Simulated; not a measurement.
# SiO2: stress in a strained cell, part 2 of 2

SiO2 is deformed so: zz strain of -1 %. What stress and forces result, by LAPW, PAW and all-electron datasets made for the crystal?

DFT PBE; a database cell (COD). «Crystal datasets» are all-electron PAW datasets made for this crystal. Earlier steps stand in the parts before.

## 5. Datasets made for this crystal

input.yaml

```yaml
crystal:
  lattice:
    - [4.1801, 0.0, 0.0]
    - [0.0, 4.1801, 0.0]
    - [0.0, 0.0, 2.641122]
  atoms:
    - { symbol: Si, position: [0.0, 0.0, 0.0] }
    - { symbol: Si, position: [0.5, 0.5, 0.5] }
    - { symbol: O, position: [0.3067, 0.3067, 0.0] }
    - { symbol: O, position: [0.1933, 0.8067, 0.5] }
    - { symbol: O, position: [0.6933, 0.6933, 0.0] }
    - { symbol: O, position: [0.8067, 0.1933, 0.5] }
kpoints:
  mp_grid: { grid: [6, 6, 9] }
scf:
  occupations: { method: fermi_dirac, width: 0.03 }
hamiltonian:
  xc: pbe
  pseudopotentials: { kind: all_electron, datasets: crystal }
output:
  forces: true
  stress: true
  eigenvalues: true
  efg: { contact_densities: true }
```

Launch:

```console
$ dft run input.yaml --threads 2 --pin off --max-ram 6144MiB --backend cpu --events-out ev --progress --plain --runs-dir out
```

What it wrote:

```text
hamiltonian.pseudopotentials.datasets: crystal makes datasets for this crystal and solves the spheres of its atoms anew in each pass: cutoff 560.0 eV, the density's 2800.0 eV; for an error of 0.50 meV an atom under PBE, 3.0 meV for the cell; an energy difference from a run of another recipe may be off by several times the error for the cell, under r2SCAN by more, where some 0.1 meV an atom stays at smaller errors; O in spheres of 0.921 Å, 6 of its electrons in bands; Si in spheres of 0.820 Å, 4 of its electrons in bands, 8 on its site; only band paths and densities of states list, in semicore columns, the levels of the semicore shells that are solved separately: 2s of Si, 2p of Si
Engine: dft
Pseudopotentials: kind: all_electron
Pseudopotential: Si, paw, valence charge 12, recommended cutoff 560 eV (normal), Koelling and Harmon's equation, gaussian nucleus
Pseudopotential: O, paw, valence charge 6, recommended cutoff 560 eV (normal), Koelling and Harmon's equation, gaussian nucleus
Functional definition: PBE
  parameter kappa = 0.804
  parameter beta = 0.06672455060314922
  exchange = pbe_x(kappa = kappa, mu = beta*pi^2/3)
  correlation = pbe_c(beta = beta)
Crystal: 6 atoms, lattice volume = 46.149 Å³
Basis set: ecut = 560 eV, 1383 PW (Γ), exchange–correlation on 80×80×48 points (8 copies of the dense FFT grid, shifted against one another)
Bands: 22, of which v1, the nominal top of the filled ones, is band 16 counted from 1 (15 counted from 0)
Symmetry: 16 space group operations
Space group: P42/mnm (ITA 136), of the structure as read, at distance tolerance 3.6e-5 Å
k-points: 50 of 324
Non-local potential: Si, projectors of the file, l = 0: 1, l = 1: 1
Non-local potential: O, projectors of the file, l = 0: 1, l = 1: 2
PAW form: soft (Blöchl's): semilocal exchange-correlation on the pseudo side does not see the compensation charge
PAW one-centre angular grid: Si, 110 points (default); XC on its mesh's 1829 points in the sphere
PAW one-centre angular grid: O, 110 points (default); XC on its mesh's 1917 points in the sphere
Initial density: superposition of atomic densities (neutral atoms: chi_scale 0, normalization atom)
Initial wavefunctions: pseudopotential atomic-orbital guess
Functional: x = pbe(κ = 0.804, μ = 0.2195149727645171), c = pbe(β = 0.06672455060314922)
iter 1 solved again at ethr=4.90e-2 eV; its pass at ethr=1.00e-1 eV (dr2=1.57e1 eV) is discarded
SCF iter   1: F=—  HF=-23987.892105 eV  |F-HF|=—  |Δ(HF+E_count)|=         —  Δρ=2.02e-1  dr2=1.48e1  ethr=4.90e-2  ⟨swp⟩=2.3  Hψ=6306  notcnv=0
preconditioner: auto → none  [insulator: Δε(μ)=7.376 eV  Ē_g=20.175 eV  σ=0.030 eV  W_gap=1.00  n_scr=10 (ndim 8)  ℏωp=30.9 eV  f_vac=0.000  D(μ)=0.00/eV (n_scr^D=0)  ε∞_Penn≈3.3]
iter 2 solved again at ethr=3.01e-3 eV; its pass at ethr=4.63e-2 eV (dr2=9.63e-1 eV) is discarded
SCF iter   2: F=—  HF=-23983.814737 eV  |F-HF|=—  |Δ(HF+E_count)|=    4.08e0  Δρ=7.55e-2  dr2=1.01e0  ethr=3.01e-3  ⟨swp⟩=3.5  Hψ=5557  notcnv=0  defer=24
SCF iter   3: F=—  HF=-23983.572394 eV  |F-HF|=—  |Δ(HF+E_count)|=   2.42e-1  Δρ=2.30e-2  dr2=1.00e-1  ethr=3.01e-3  ⟨swp⟩=3.2  Hψ=2972  notcnv=0  defer=2
SCF iter   4: F=—  HF=-23983.614619 eV  |F-HF|=—  |Δ(HF+E_count)|=   4.22e-2  Δρ=4.07e-3  dr2=4.57e-3  ethr=3.13e-4  ⟨swp⟩=2.6  Hψ=2240  notcnv=0  defer=15
SCF iter   5: F=—  HF=-23983.616887 eV  |F-HF|=—  |Δ(HF+E_count)|=   2.27e-3  Δρ=5.16e-4  dr2=8.16e-5  ethr=1.43e-5  ⟨swp⟩=2.9  Hψ=2702  notcnv=0  defer=26
SCF iter   6: F=—  HF=-23983.616908 eV  |F-HF|=—  |Δ(HF+E_count)|=   2.15e-5  Δρ=9.18e-5  dr2=1.26e-6  ethr=2.55e-7  ⟨swp⟩=3.2  Hψ=3215  notcnv=0  defer=10
SCF iter   7: F=-23983.616907 eV  HF=-23983.616907 eV  |F-HF|=8.68e-9  |Δ(HF+E_count)|=   1.30e-6  Δρ=1.60e-5  dr2=4.25e-8  ethr=3.93e-9  ⟨swp⟩=3.1  Hψ=2386  notcnv=0  defer=6
SCF 1 converged in 7 iterations: F = -23983.616906 eV  dr2 = 4.25e-8
  Residual-converged pass: ⟨swp⟩=3.8  Hψ=2735  notcnv=0  max |occ|·‖R‖ = 6.6e-6 eV (tolerance 6.7e-6 eV)  dr2=4.22e-8  dr2_onsite=5.47e-8  max |Δocc| = 0.0e0
SCF converged after 7 iterations
Free energy (F): -23983.616906 eV
Harris-Foulkes:  -23983.616906 eV  (|F-HF|=8.68e-9)
Internal energy: -23983.616906 eV  (E = F + TS)
E sigma→0 (E₀):  -23983.616906 eV
Past the cutoff: the bands carry plane waves up to 1.75 times it, of which those up to 1.5 times it add -0.000062 eV an atom, each by itself; the spheres take 0.000064 eV an atom off the energy for waves past 1.75 times it
By the cutoff:   a pressure is off by up to 0.006 GPa (1.2 times the spheres' own share and the shells' term, over an atom's volume, and 0.004 GPa: a bound that held against runs at twice the plane waves)
Past the cutoffs: a stress includes 0.0030 GPa for waves and charges beyond them, in addition to the slope of what the spheres take
In the spheres:  the bands' charges fall short by 2.7e-8 e at most (sound up to 1e-3), those of shells solved beside the bands by 1.7e-7 e (sound up to 5e-4)
Fermi energy:    14.768924 eV
--- Per-component energies (eV) ---
  The terms above E_closure are by the made datasets' own strengths, without shells solved beside the bands.
--- Forces (eV/Å), atoms counted from 1 ---
  atom   1  Si    -0.00000000     0.00000000     0.00000000
  atom   2  Si     0.00000000     0.00000000     0.00000000
  atom   3  O     -0.17130457    -0.17130457     0.00000000
  atom   4  O      0.17130457    -0.17130457     0.00000000
  atom   5  O      0.17130457     0.17130457     0.00000000
  atom   6  O     -0.17130457     0.17130457     0.00000000
  max |Σ_I F_I| component: 8.33e-17 eV/Å
--- Stress (GPa, compression-positive) ---
       12.767537       0.000000       0.000000
        0.000000      12.767537       0.000000
        0.000000       0.000000      19.093029
  P = ⅓ Tr σ = 14.8760 GPa (148.760 kbar)
  It holds what live shells' own plane waves past their cutoff add
--- PAW observables at the nuclei: V_zz in 10²¹ V/m², potentials from the cell's mean, atoms counted from 1 ---
  atom   1  Si V_zz =    +2.352351   η = 0.3575   by run symmetry: allowed
            electrostatic potential = -1361.477374 V   contact ρ = 12808.507451 e/Å³
  atom   2  Si V_zz =    +2.352351   η = 0.3575   by run symmetry: allowed
            electrostatic potential = -1361.477374 V   contact ρ = 12808.507451 e/Å³
  atom   3  O  V_zz =   -10.652194   η = 0.1677   by run symmetry: allowed
            electrostatic potential = -626.522326 V   contact ρ = 2154.431607 e/Å³
  atom   4  O  V_zz =   -10.652194   η = 0.1677   by run symmetry: allowed
            electrostatic potential = -626.522326 V   contact ρ = 2154.431607 e/Å³
  atom   5  O  V_zz =   -10.652194   η = 0.1677   by run symmetry: allowed
            electrostatic potential = -626.522326 V   contact ρ = 2154.431607 e/Å³
  atom   6  O  V_zz =   -10.652194   η = 0.1677   by run symmetry: allowed
            electrostatic potential = -626.522326 V   contact ρ = 2154.431607 e/Å³
--- Band table (eV; the first three rows and the last of 50) ---
  k-point 0: bands = ["-10.8220", "-7.1547", "-7.1547", "-6.9748", "0.9642", "5.3441", "5.3441", "5.5363", "6.5299", "6.6752", "8.7336", "8.7336", "9.3430", "10.9574", "10.9574", "11.8385", "17.6987", "18.7428", "20.6112", "20.6112"]
  k-point 1: bands = ["-10.6533", "-7.0668", "-7.0668", "-6.9475", "1.0308", "5.4856", "5.4856", "5.7205", "6.0395", "6.4529", "8.1644", "8.1644", "8.7462", "10.8373", "10.8373", "11.6952", "18.2860", "19.6508", "21.3308", "21.3308"]
  k-point 2: bands = ["-10.1648", "-6.9361", "-6.8318", "-6.8318", "1.1797", "5.1764", "5.6203", "5.8876", "5.8876", "6.2599", "6.9222", "6.9222", "7.6603", "10.4554", "10.4554", "11.2368", "19.3367", "21.5506", "22.1272", "22.9335"]
  k-point 49: bands = ["-7.7930", "-7.7930", "-6.5628", "-6.5628", "1.1499", "1.1499", "3.7106", "3.7106", "7.2193", "7.2193", "7.3082", "7.3082", "10.0436", "10.0436", "10.2478", "10.2478", "19.2684", "19.2684", "22.9288", "22.9288"]
```

It took 12 s on 2 threads of Arm Neoverse V1, shared host; peak memory 0.77 GiB.

Result: pressure 14.88 GPa; gap on the k mesh 5.86 eV; largest force 0.242 eV/Å; Vzz Si1 2.35 (η = 0.36), O3 -10.65 (η = 0.17) (10²¹ V/m²).

## 6. Side by side

Stress (GPa, compression positive):

| method | xx | yy | zz | yz | xz | xy |
| --- | --- | --- | --- | --- | --- | --- |
| LAPW | 12.76 | 12.76 | 19.09 | 0.00 | 0.00 | 0.00 |
| PAW | 12.81 | 12.81 | 19.14 | 0.00 | 0.00 | 0.00 |
| crystal datasets | 12.77 | 12.77 | 19.09 | 0.00 | 0.00 | 0.00 |

Forces (eV/Å):

| atom | LAPW x | LAPW y | LAPW z | PAW x | PAW y | PAW z | crystal datasets x | crystal datasets y | crystal datasets z |
| --- | --- | --- | --- | --- | --- | --- | --- | --- | --- |
| Si1 | 0.000 | 0.000 | 0.000 | 0.000 | 0.000 | 0.000 | 0.000 | 0.000 | 0.000 |
| Si2 | 0.000 | 0.000 | 0.000 | 0.000 | 0.000 | 0.000 | 0.000 | 0.000 | 0.000 |
| O3 | -0.171 | -0.171 | 0.000 | -0.173 | -0.173 | 0.000 | -0.171 | -0.171 | 0.000 |
| O4 | 0.171 | -0.171 | 0.000 | 0.173 | -0.173 | 0.000 | 0.171 | -0.171 | 0.000 |
| O5 | 0.171 | 0.171 | 0.000 | 0.173 | 0.173 | 0.000 | 0.171 | 0.171 | 0.000 |
| O6 | -0.171 | 0.171 | 0.000 | -0.173 | 0.173 | 0.000 | -0.171 | 0.171 | 0.000 |

| method | pressure (GPa) | gap on the k mesh (eV) | largest force (eV/Å) | Vzz Si1 (10²¹ V/m²) | Vzz O3 (10²¹ V/m²) | SCF cycles, all passes |
| --- | --- | --- | --- | --- | --- | --- |
| LAPW | 14.87 | 5.86 | 0.242 | – | – | 8 |
| PAW | 14.92 | 5.85 | 0.245 | 2.37 | -10.89 | 6 |
| crystal datasets | 14.88 | 5.86 | 0.242 | 2.35 | -10.65 | 7 |

## 7. Summary of results

The summary covers parts 1 to 2.

| quantity | value |
| --- | --- |
| pressure | LAPW 14.87, PAW 14.92, crystal datasets 14.88 GPa |
| largest shear or deviatoric stress (LAPW) | 4.22 GPa |

**Reading.** The largest part of the stress beyond the pressure is 4.22 GPa in size, in the zz component; the atoms are carried along and not relaxed. No run of the undeformed cell stands beside it, so the pressure holds what the given cell had before the change. Crystal datasets: stress within 0.01 GPa of LAPW, forces within 1 meV/Å.
